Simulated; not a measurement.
# ClFH4MoO4: one molecule under many settings

How do the results and run time of ClFH4MoO4 respond when the settings are drawn wide?

Program: an electronic-structure code, Gaussian basis. Level of theory: the settings change from run to run. These are calculated values, not measurements.

### Step 1. The relaxed structure

The structure was relaxed beforehand with PBE0-D4 in a triple-zeta def2 set. Mo takes a core potential in def2 sets; no spin-orbit term is included.

SMILES `[OH][Mo]([OH])([OH])([OH])([F])[Cl]`, 11 atoms, charge 0, spin multiplicity 1.

Atoms are counted from 1 here; the program's logs count them from 0.

Bond lengths: O1–Mo2 1.847 Å, O1–H8 0.963 Å, Mo2–O3 1.846 Å, Mo2–O4 1.846 Å, Mo2–O5 1.841 Å, Mo2–F6 1.936 Å, Mo2–Cl7 2.415 Å, O3–H9 0.964 Å, O4–H10 0.964 Å, O5–H11 0.963 Å. Angles: Mo2–O1–H8 122.9°, O1–Mo2–O3 93.5°, O1–Mo2–O4 93.5°, O1–Mo2–O5 155.0°, O1–Mo2–F6 97.9°, O1–Mo2–Cl7 77.5°, O3–Mo2–O4 153.8°, O3–Mo2–O5 92.1°, O3–Mo2–F6 77.0°, O3–Mo2–Cl7 103.1°, O4–Mo2–O5 92.1°, O4–Mo2–F6 77.0°, O4–Mo2–Cl7 103.1°, O5–Mo2–F6 107.1°, O5–Mo2–Cl7 77.5°, F6–Mo2–Cl7 175.4°, Mo2–O3–H9 120.0°, Mo2–O4–H10 120.0° and more.

### Step 2. rPW86-PBE/def2-TZVP

Options: D3(BJ) with three-body dispersion, the search for lower states set to off.

Input file in.yaml:

```yaml
crystal:
  periodic: [false, false, false]
  atoms:
    - {symbol: O, position_ang: [-0.233941, -1.768202, -0.315576]}
    - {symbol: Mo, position_ang: [-0.013794, 0.034198, 0.021222]}
    - {symbol: O, position_ang: [0.412368, -0.234843, 1.797412]}
    - {symbol: O, position_ang: [-1.135728, 0.543041, -1.353957]}
    - {symbol: O, position_ang: [0.880843, 1.642244, -0.021429]}
    - {symbol: F, position_ang: [-1.697677, 0.342817, 0.924642]}
    - {symbol: Cl, position_ang: [2.033744, -0.535790, -1.125003]}
    - {symbol: H, position_ang: [0.427722, -2.299189, -0.771385]}
    - {symbol: H, position_ang: [-0.282358, -0.228984, 2.465019]}
    - {symbol: H, position_ang: [-2.075541, 0.672203, -1.185312]}
    - {symbol: H, position_ang: [1.749660, 1.775505, -0.415033]}
basis:
  gaussian: {orbitals: def2-TZVP}
hamiltonian: {xc: {name: rPW86-PBE}, dispersion: d3bjatm}
scf: {lower_state_search: off}
output: {forces: true}
```

On the command line:

```
> dft run in.yaml --threads 2 --pin off --events-out ev --progress --plain --max-ram 32768MiB --backend cpu
```

The program printed, shortened:

```text
Functional definition: rPW86-PBE
  name "rPW86-PBE"
  cite "Murray, Lee & Langreth, J. Chem. Theory Comput. 5, 2754 (2009) doi:10.1021/ct900365q"
  cite "Perdew, Burke & Ernzerhof, Phys. Rev. Lett. 77, 3865 (1996) doi:10.1103/PhysRevLett.77.3865"
  parent pbe
[...]
1500 factors; their error is unknown
[...]
mean field -25393.13077369 eV, -933.1803438508 hartree, gradient 7.1e-6 eV, S^2 0.000000; 0 other end points of the search recorded, 0 dependent functions left out
[...]
reference -25393.13093489 eV, -933.1803497750 hartree; 38, 38 occupied and 218, 218 virtual orbitals, 1500 factors
Total energy: -25393.44783531 eV, -933.1919956505 hartree
Atom 0 at    -0.233941    -1.768202    -0.315576 Å, force    -0.565358    -1.040021     0.020919 eV/Å
Atom 1 at    -0.013794     0.034198     0.021222 Å, force     0.351037    -0.076732    -0.191110 eV/Å
Atom 2 at     0.412368    -0.234843     1.797412 Å, force     0.748458    -0.220488     0.978752 eV/Å
Atom 3 at    -1.135728     0.543041    -1.353957 Å, force    -0.308772     0.310534    -1.172786 eV/Å
Atom 4 at     0.880843     1.642244    -0.021429 Å, force     0.162658     1.157416     0.205852 eV/Å
Atom 5 at    -1.697677     0.342817     0.924642 Å, force    -0.906724     0.170925     0.487404 eV/Å
Atom 6 at     2.033744    -0.535790    -1.125003 Å, force     0.561349    -0.156528    -0.314316 eV/Å
Atom 7 at     0.427722    -2.299189    -0.771385 Å, force     0.338583    -0.325617    -0.246585 eV/Å
Atom 8 at    -0.282358    -0.228984     2.465019 Å, force    -0.342213    -0.010425     0.392150 eV/Å
Atom 9 at    -2.075541     0.672203    -1.185312 Å, force    -0.513341     0.075487     0.044084 eV/Å
Atom 10 at     1.749660     1.775505    -0.415033 Å, force     0.474322     0.115448    -0.204362 eV/Å
Dipole moment:    -0.132654     0.015249     0.068962 e Å
Checks for a lower state left out: stability, starts, cluster_reference, orbital_swaps, neighbouring_geometries, increment
```

Wall time 8 s (2 threads of AMD EPYC 7R13, shared host); peak memory 0.42 GiB.

Largest force 1.252 eV/Å, dipole 0.72 D.

### Step 3. SPW92/def2-SVPD

Options: a point charge of 1.00 e beside it.

in.yaml, as its differences from that of step 2:

```diff
@@ -15,5 +15,3 @@
 basis:
-  gaussian: {orbitals: def2-TZVP}
-hamiltonian: {xc: {name: rPW86-PBE}, dispersion: d3bjatm}
-scf: {lower_state_search: off}
-output: {forces: true}
+  gaussian: {orbitals: def2-SVPD, point_charges: [{charge: 1.00, position_ang: [5.179, 0.299, 0.171]}]}
+hamiltonian: {xc: {name: SPW92}}
```

Same command.

The program printed:

```text
Functional definition: SPW92
  name "SPW92"
  cite "Dirac, Proc. Camb. Phil. Soc. 26, 376 (1930) doi:10.1017/S0305004100016108"
  cite "Slater, Phys. Rev. 81, 385 (1951) doi:10.1103/PhysRev.81.385"
  cite "Perdew & Wang, Phys. Rev. B 45, 13244 (1992) doi:10.1103/PhysRevB.45.13244"
  exchange = slater_x
  correlation = pw_c
1763 factors; their error is unknown
mean field evaluation 1: about -25196.2425 eV, gradient 1.3e2 eV
mean field evaluation 2: about -24873.0589 eV, gradient 3.7e2 eV
mean field evaluation 4: about -25219.9101 eV, gradient 5.1e1 eV
mean field evaluation 8: about -25224.9161 eV, gradient 3.3e0 eV
mean field evaluation 16: about -25224.8665 eV, gradient 8.5e-2 eV
mean field -25224.86653305 eV, -926.9967470611 hartree, gradient 7.0e-5 eV, S^2 0.000000; 0 other end points of the search recorded, 0 dependent functions left out
reference -25224.86659380 eV, -926.9967492934 hartree; 38, 38 occupied and 170, 170 virtual orbitals, 1763 factors
Total energy: -25224.86659380 eV, -926.9967492934 hartree
```

It took 3 s on 2 threads of AMD EPYC 7R13, shared host; peak memory 0.34 GiB.

### Step 4. revPBE0/x2c-TZVPPall

Set apart from the defaults: atoms shaken by 0.15 Å, a grid of angular degree 23, finite nuclei.

Input file in.yaml:

```yaml
crystal:
  periodic: [false, false, false]
  atoms:
    - {symbol: O, position_ang: [-0.389796, -1.915408, -0.160331]}
    - {symbol: Mo, position_ang: [0.156519, 0.117128, 0.040465]}
    - {symbol: O, position_ang: [0.582357, -0.109346, 1.847527]}
    - {symbol: O, position_ang: [-0.965611, 0.527331, -1.436681]}
    - {symbol: O, position_ang: [0.719436, 1.818481, -0.015655]}
    - {symbol: F, position_ang: [-1.808448, 0.521124, 0.982710]}
    - {symbol: Cl, position_ang: [1.836133, -0.824089, -1.397554]}
    - {symbol: H, position_ang: [0.591718, -2.240493, -0.909282]}
    - {symbol: H, position_ang: [-0.268027, -0.399957, 2.602970]}
    - {symbol: H, position_ang: [-1.835890, 0.575331, -1.325209]}
    - {symbol: H, position_ang: [1.888607, 1.853128, -0.443164]}
basis:
  gaussian: {orbitals: x2c-TZVPPall, final_grid: {core_spheres: 8, valence_spheres: 7, degree: 23}, nuclear_model: gaussian}
hamiltonian: {xc: {name: revPBE0}}
output: {forces: true}
```

On the command line:

```
> dft run in.yaml --threads 2 --pin off --events-out ev --progress --plain --max-ram 32768MiB --backend cuda --devices 0, --max-vram 18GiB
```

The program printed, shortened:

```text
Functional definition: revPBE0
  name "revPBE0"
  cite "Zhang & Yang, Phys. Rev. Lett. 80, 890 (1998) doi:10.1103/PhysRevLett.80.890"
  cite "Adamo & Barone, J. Chem. Phys. 110, 6158 (1999) doi:10.1063/1.478522"
  cite "Perdew, Burke & Ernzerhof, Phys. Rev. Lett. 77, 3865 (1996) doi:10.1103/PhysRevLett.77.3865"
[...]
1909 factors; their error is unknown
[...]
mean field -133695.99015170 eV, -4913.2370156779 hartree, gradient 2.7e-5 eV, S^2 0.000000; 0 other end points of the search recorded, 0 dependent functions left out
[...]
reference -133695.99022573 eV, -4913.2370183986 hartree; 52, 52 occupied and 280, 280 virtual orbitals, 1909 factors
Total energy: -133695.99022573 eV, -4913.2370183986 hartree
Relativity: scalar
Atom 0 at    -0.389796    -1.915408    -0.160331 Å, force     5.561783     1.576166    -2.715845 eV/Å
Atom 1 at     0.156519     0.117128     0.040465 Å, force    -6.740248    -4.105120     1.051557 eV/Å
Atom 2 at     0.582357    -0.109346     1.847527 Å, force    -4.244534    -1.184610     2.329885 eV/Å
Atom 3 at    -0.965611     0.527331    -1.436681 Å, force     6.159322    -0.516030     0.443762 eV/Å
Atom 4 at     0.719436     1.818481    -0.015655 Å, force     7.642735     0.874460    -2.567214 eV/Å
Atom 5 at    -1.808448     0.521124     0.982710 Å, force     2.745463    -0.703862    -1.151237 eV/Å
Atom 6 at     1.836133    -0.824089    -1.397554 Å, force     0.594665     1.027519     0.322927 eV/Å
Atom 7 at     0.591718    -2.240493    -0.909282 Å, force    -4.516723     1.179772     3.199666 eV/Å
Atom 8 at    -0.268027    -0.399957     2.602970 Å, force     3.803062     1.381709    -3.684507 eV/Å
Atom 9 at    -1.835890     0.575331    -1.325209 Å, force    -5.851960     0.205551     0.847514 eV/Å
Atom 10 at     1.888607     1.853128    -0.443164 Å, force    -5.153564     0.264445     1.923491 eV/Å
Dipole moment:     0.645441     0.300852     0.014396 e Å
```

Run time: 9.5 s. Hardware: 1 × H100 (card shared with other runs) with 2 threads of AMD EPYC 7R13, shared host; peak host memory 1 GiB.

Largest force 8.110 eV/Å, dipole 3.42 D.

### Step 5. BHLYP/STO-3G

Set apart from the defaults: multiplicity 3, finite nuclei, D3(BJ) dispersion, high accuracy, the search for lower states set to full.

Input file in.yaml:

```yaml
crystal:
  periodic: [false, false, false]
  atoms:
    - {symbol: O, position_ang: [-0.233941, -1.768202, -0.315576]}
    - {symbol: Mo, position_ang: [-0.013794, 0.034198, 0.021222]}
    - {symbol: O, position_ang: [0.412368, -0.234843, 1.797412]}
    - {symbol: O, position_ang: [-1.135728, 0.543041, -1.353957]}
    - {symbol: O, position_ang: [0.880843, 1.642244, -0.021429]}
    - {symbol: F, position_ang: [-1.697677, 0.342817, 0.924642]}
    - {symbol: Cl, position_ang: [2.033744, -0.535790, -1.125003]}
    - {symbol: H, position_ang: [0.427722, -2.299189, -0.771385]}
    - {symbol: H, position_ang: [-0.282358, -0.228984, 2.465019]}
    - {symbol: H, position_ang: [-2.075541, 0.672203, -1.185312]}
    - {symbol: H, position_ang: [1.749660, 1.775505, -0.415033]}
basis:
  gaussian: {orbitals: STO-3G, nuclear_model: gaussian}
magnetization: {spin_polarized: true, initial_magnetization: 2}
hamiltonian: {xc: {name: BHLYP}, dispersion: d3bj}
accuracy: high
scf: {lower_state_search: full}
```

On the command line:

```
> dft run in.yaml --threads 2 --pin off --events-out ev --progress --plain --max-ram 32768MiB --backend cpu
```

The program printed, shortened:

```text
Functional definition: BHLYP
  name "BHLYP"
  cite "Becke, J. Chem. Phys. 98, 1372 (1993) doi:10.1063/1.464304"
  cite "Becke, Phys. Rev. A 38, 3098 (1988) doi:10.1103/PhysRevA.38.3098"
  cite "Lee, Yang & Parr, Phys. Rev. B 37, 785 (1988) doi:10.1103/PhysRevB.37.785"
[...]
1544 factors; integrals over basis functions are off by at most 3.8e-9 eV
[...]
mean field -130356.03834852 eV, -4790.4960508116 hartree, gradient 4.8e-8 eV, S^2 2.039686; 16 other end points of the search recorded, 0 dependent functions left out
reference -130356.03837443 eV, -4790.4960517642 hartree; 53, 51 occupied and 12, 14 virtual orbitals, 1544 factors
Total energy: -130356.53397897 eV, -4790.5142648951 hartree
```

Run time: 63 s. Hardware: 2 threads of AMD EPYC 7R13, shared host; peak memory 0.65 GiB.

⟨S²⟩ 2.040.

[end of part 1 of 2]
